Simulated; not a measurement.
**SrO: response to strain**

SrO is deformed so: equal xx and yy strain of +1 %. What stress and forces result, by LAPW, PAW and all-electron datasets made for the crystal?

Method: DFT PBEsol, scalar-relativistic.

## Step 1: The starting structure

Symmetry: Fm-3m, No. 225, cubic system. Conventional cell: a = 5.140 Å, b = 5.140 Å, c = 5.140 Å, α = 90.00°, β = 90.00°, γ = 90.00°. Sr (site symmetry m-3m) has 6 O at 2.57 Å as nearest neighbours. Around O (site symmetry m-3m) lie 6 Sr at 2.57 Å.

Structure file:

```xyz
2
Lattice="0.0000 2.5698 2.5698 2.5698 0.0000 2.5698 2.5698 2.5698 0.0000" Properties=species:S:1:pos:R:3 pbc="T T T"
Sr    0.0000    0.0000    0.0000
O     2.5698    2.5698    2.5698
```

Atoms are numbered in the order of the input: Sr1, O2.

## Step 2: The deformed structure

Space group Fm-3m before, I4/mmm after.

## Step 3: All-electron LAPW

input.yaml reads:

```yaml
crystal:
  lattice:
    - [0.0, 2.595498, 2.5698]
    - [2.595498, 0.0, 2.5698]
    - [2.595498, 2.595498, 0.0]
  atoms:
    - { symbol: Sr, position: [0.0, 0.0, 0.0] }
    - { symbol: O, position: [0.5, 0.5, 0.5] }
kpoints:
  mp_grid: { grid: [8, 8, 8] }
  band_path:
    path:
      - [0.0, 0.0, 0.0]
      - [0.0, 0.5, 0.5]
      - [0.25, 0.75, 0.5]
      - [0.0, 0.5, 0.0]
      - [0.0, 0.0, 0.0]
      - [0.5, 0.5, 0.0]
      - [0.3775125, 0.6224875, 0.0]
      - [-0.3775125, 0.3775125, 0.0]
      - [0.0, 0.0, 0.0]
    npoints: 5
scf:
  occupations: { method: fermi_dirac, width: 0.03 }
hamiltonian:
  xc: pbesol
  pseudopotentials: { kind: all_electron, lapw: { basis_error: 0.0005 } }
output:
  forces: true
  stress: true
  eigenvalues: true
```

The run is started by

```sh
$ dft run input.yaml --threads 1 --pin off --max-ram 3072MiB --backend cpu --events-out ev --progress --plain --runs-dir out
```

Standard output, shortened:

```text
LAPW: plane waves up to 7.838 Å⁻¹, error target 5.0e-4 eV per atom; small_component_spin mean_spin; O in spheres of 1.244 Å, 6 of its electrons in bands, Dirac shells []; Sr in spheres of 1.325 Å, 28 of its electrons in bands, Dirac shells []
[...]
Pseudopotentials: kind: all_electron
Pseudopotential: Sr, LAPW, valence charge 28, Koelling and Harmon's equation, gaussian nucleus
Pseudopotential: O, LAPW, valence charge 6, Koelling and Harmon's equation, gaussian nucleus
Functional definition: PBEsol
[...]
Crystal: 2 atoms, lattice volume = 34.623 Å³
Basis set: ecut = 234.0368791226357 eV, 283 PW (Γ), exchange–correlation at level 2
Bands: 21, of which v1, the nominal top of the filled ones, is band 17 counted from 1 (16 counted from 0)
Symmetry: 16 space group operations
Space group: I4/mmm (ITA 139), of the structure as read, at distance tolerance 3.3e-5 Å
k-points: 59 of 512
[...]
SCF iter   1: F=—  HF=-88513.941974 eV  |F-HF|=—  |Δ(HF+E_count)|=         —  Δρ=6.90e-2  dr2=2.56e0  ethr=7.54e-3  ⟨swp⟩=2.0  Hψ=7668  notcnv=0
[...]
the basis was enlarged: its passes take 82.8 KiB over the memory plan, 1 of 1 planned eigensolver slots
[...]
SCF iter   8: F=-88511.959015 eV  HF=-88511.959015 eV  |F-HF|=3.74e-8  |Δ(HF+E_count)|=   1.47e-5  Δρ=7.20e-6  dr2=2.65e-8  ethr=1.07e-8  ⟨swp⟩=2.0  Hψ=3540  notcnv=0
[...]
NSCF: frozen V_eff on 41 k-points
SCF converged after 8 iterations
Free energy (F): -88511.959015 eV
[...]
E sigma→0 (E₀):  -88511.959015 eV
Fermi energy:    10.619367 eV
[...]
--- Forces (eV/Å), atoms counted from 1 ---
  atom   1  Sr     0.00000000     0.00000000    -0.00000000
  atom   2  O      0.00000000     0.00000000     0.00000000
[...]
--- Stress (GPa, compression-positive) ---
       -2.985466       0.000000       0.000000
        0.000000      -2.985466       0.000000
        0.000000       0.000000      -1.842002
  P = ⅓ Tr σ = -2.6043 GPa (-26.043 kbar)
--- Band table (eV; the first three rows and the last of 59) ---
  k-point 0: bands = ["-315.1789", "-237.7809", "-237.7809", "-237.7787", "-109.9826", "-109.9809", "-109.9809", "-109.9782", "-109.9758", "-23.2261", "-5.9424", "-4.8998", "-4.8998", "-4.8947", "8.9938", "8.9938", "9.0278", "12.7233", "15.1492", "15.1492", "15.2252"]
[...]
```

Wall time 6.8 s (1 thread of Intel Xeon 6975P-C (Granite Rapids), shared host); peak memory 0.33 GiB.

Read from it: pressure -2.60 GPa; gap 3.17 eV, indirect from Γ to M.

## Step 4: PAW on the default files

input.yaml reads:

```yaml
crystal:
  lattice:
    - [0.0, 2.595498, 2.5698]
    - [2.595498, 0.0, 2.5698]
    - [2.595498, 2.595498, 0.0]
  atoms:
    - { symbol: Sr, position: [0.0, 0.0, 0.0] }
    - { symbol: O, position: [0.5, 0.5, 0.5] }
kpoints:
  mp_grid: { grid: [8, 8, 8] }
scf:
  occupations: { method: fermi_dirac, width: 0.03 }
hamiltonian:
  xc: pbesol
  pseudopotentials: { kind: paw }
output:
  forces: true
  stress: true
  eigenvalues: true
  efg: { contact_densities: true }
```

The run is started by

```sh
$ dft run input.yaml --threads 1 --pin off --max-ram 3072MiB --backend cpu --events-out ev --progress --plain --runs-dir out
```

Standard output, shortened:

```text
Sr: output.efg is read without spin–orbit coupling, which moves field gradients at and beside such atoms by some per cent and up to a factor of two; PAW files take it under magnetization.noncollinear and magnetization.spin_orbit
[...]
Pseudopotentials: kind: paw
Pseudopotential: Sr, paw, valence charge 10, recommended cutoff 420 eV (normal)
Pseudopotential: O, paw, valence charge 6, recommended cutoff 420 eV (normal)
Functional definition: PBEsol
[...]
Crystal: 2 atoms, lattice volume = 34.623 Å³
Basis set: ecut = 420 eV, 661 PW (Γ), exchange–correlation on 50×50×50 points (8 copies of the dense FFT grid, shifted against one another)
Bands: 12, of which v1, the nominal top of the filled ones, is band 8 counted from 1 (7 counted from 0)
Symmetry: 16 space group operations
Space group: I4/mmm (ITA 139), of the structure as read, at distance tolerance 3.3e-5 Å
k-points: 59 of 512
[...]
Fermi energy:    9.176518 eV
[...]
--- Forces (eV/Å), atoms counted from 1 ---
  atom   1  Sr    -0.00000000     0.00000000    -0.00000000
  atom   2  O      0.00000000     0.00000000     0.00000000
[...]
--- Stress (GPa, compression-positive) ---
       -2.988682       0.000000       0.000000
        0.000000      -2.988682       0.000000
        0.000000      -0.000000      -1.846442
  P = ⅓ Tr σ = -2.6079 GPa (-26.079 kbar)
--- PAW observables at the nuclei: V_zz in 10²¹ V/m², potentials from the cell's mean, atoms counted from 1 ---
  atom   1  Sr V_zz =    -0.998263   η = 0.0000   by run symmetry: allowed
            electrostatic potential = -5511.322105 V   contact ρ = 400383.727805 e/Å³
  atom   2  O  V_zz =    -0.321560   η = 0.0000   by run symmetry: allowed
            electrostatic potential = -625.144845 V   contact ρ = 2143.832878 e/Å³
--- Band table (eV; the first three rows and the last of 59) ---
  k-point 0: bands = ["-24.6699", "-7.3877", "-6.3437", "-6.3437", "-6.3386", "7.5503", "7.5503", "7.5847", "11.2788", "13.7070", "13.7070", "13.7829"]
[...]
```

It took 1.4 s on 1 thread of Intel Xeon 6975P-C (Granite Rapids), shared host; peak memory 0.35 GiB.

This run gives: pressure -2.61 GPa; gap on the k mesh 3.17 eV; Vzz Sr1 -1.00 (η = 0.00), O2 -0.32 (η = 0.00) (10²¹ V/m²).

## Step 5: Datasets made for this crystal

input.yaml, as its differences from that of step 4:

```diff
@@ -14,3 +14,3 @@
   xc: pbesol
-  pseudopotentials: { kind: paw }
+  pseudopotentials: { kind: all_electron, datasets: crystal }
 output:
```

The run is started by

```sh
$ dft run input.yaml --threads 1 --pin off --max-ram 3072MiB --backend cpu --events-out ev --progress --plain --runs-dir out
```

Standard output, shortened:

```text
[...]
Sr: output.efg is read without spin–orbit coupling, which moves field gradients at and beside such atoms by some per cent and up to a factor of two; PAW files take it under magnetization.noncollinear and magnetization.spin_orbit
[...]
Pseudopotentials: kind: all_electron
Pseudopotential: Sr, paw, valence charge 10, recommended cutoff 300 eV (normal), Koelling and Harmon's equation, gaussian nucleus
Pseudopotential: O, paw, valence charge 6, recommended cutoff 300 eV (normal), Koelling and Harmon's equation, gaussian nucleus
Functional definition: PBEsol
[...]
Crystal: 2 atoms, lattice volume = 34.623 Å³
Basis set: ecut = 300 eV, 411 PW (Γ), exchange–correlation on 48×48×48 points (8 copies of the dense FFT grid, shifted against one another)
Bands: 12, of which v1, the nominal top of the filled ones, is band 8 counted from 1 (7 counted from 0)
Symmetry: 16 space group operations
[...]
--- Forces (eV/Å), atoms counted from 1 ---
  atom   1  Sr    -0.00000000     0.00000000     0.00000000
  atom   2  O      0.00000000     0.00000000     0.00000000
[...]
--- Stress (GPa, compression-positive) ---
       -2.984755       0.000000       0.000000
        0.000000      -2.984755       0.000000
        0.000000       0.000000      -1.840748
  P = ⅓ Tr σ = -2.6034 GPa (-26.034 kbar)
--- PAW observables at the nuclei: V_zz in 10²¹ V/m², potentials from the cell's mean, atoms counted from 1 ---
  atom   1  Sr V_zz =    -0.989286   η = 0.0000   by run symmetry: allowed
            electrostatic potential = -5509.393772 V   contact ρ = 400450.002070 e/Å³
  atom   2  O  V_zz =    -0.324243   η = 0.0000   by run symmetry: allowed
            electrostatic potential = -624.396819 V   contact ρ = 2144.347603 e/Å³
--- Band table (eV; the first three rows and the last of 59) ---
  k-point 0: bands = ["-23.2259", "-5.9426", "-4.8997", "-4.8997", "-4.8945", "8.9936", "8.9936", "9.0276", "12.7234", "15.1493"]
[...]
```

Run time: 3.3 s. Hardware: 1 thread of Intel Xeon 6975P-C (Granite Rapids), shared host; peak memory 0.42 GiB.

Result: pressure -2.60 GPa; gap on the k mesh 3.17 eV; Vzz Sr1 -0.99 (η = 0.00), O2 -0.32 (η = 0.00) (10²¹ V/m²).

## Step 6: Stress and forces compared

Stress (GPa, compression positive):

| method | xx | yy | zz | yz | xz | xy |
| --- | --- | --- | --- | --- | --- | --- |
| LAPW | -2.99 | -2.99 | -1.84 | 0.00 | 0.00 | 0.00 |
| PAW | -2.99 | -2.99 | -1.85 | 0.00 | 0.00 | 0.00 |
| crystal datasets | -2.98 | -2.98 | -1.84 | 0.00 | 0.00 | 0.00 |

| method | pressure (GPa) | gap on the k mesh (eV) | Vzz Sr1 (10²¹ V/m²) | Vzz O2 (10²¹ V/m²) | SCF cycles, all passes |
| --- | --- | --- | --- | --- | --- |
| LAPW | -2.60 | 3.17 | – | – | 8 |
| PAW | -2.61 | 3.17 | -1.00 | -0.32 | 6 |
| crystal datasets | -2.60 | 3.17 | -0.99 | -0.32 | 10 |

## Step 7: Outcome

| quantity | value |
| --- | --- |
| pressure | LAPW -2.60, PAW -2.61, crystal datasets -2.60 GPa |
| largest shear or deviatoric stress (LAPW) | 0.76 GPa |

In words: The largest part of the stress beyond the pressure is 0.76 GPa in size, in the zz component; the atoms are carried along and not relaxed. No run of the undeformed cell stands beside it, so the pressure holds what the given cell had before the change. PAW: stress within 0.01 GPa of LAPW. Crystal datasets: stress within 0.01 GPa of LAPW.
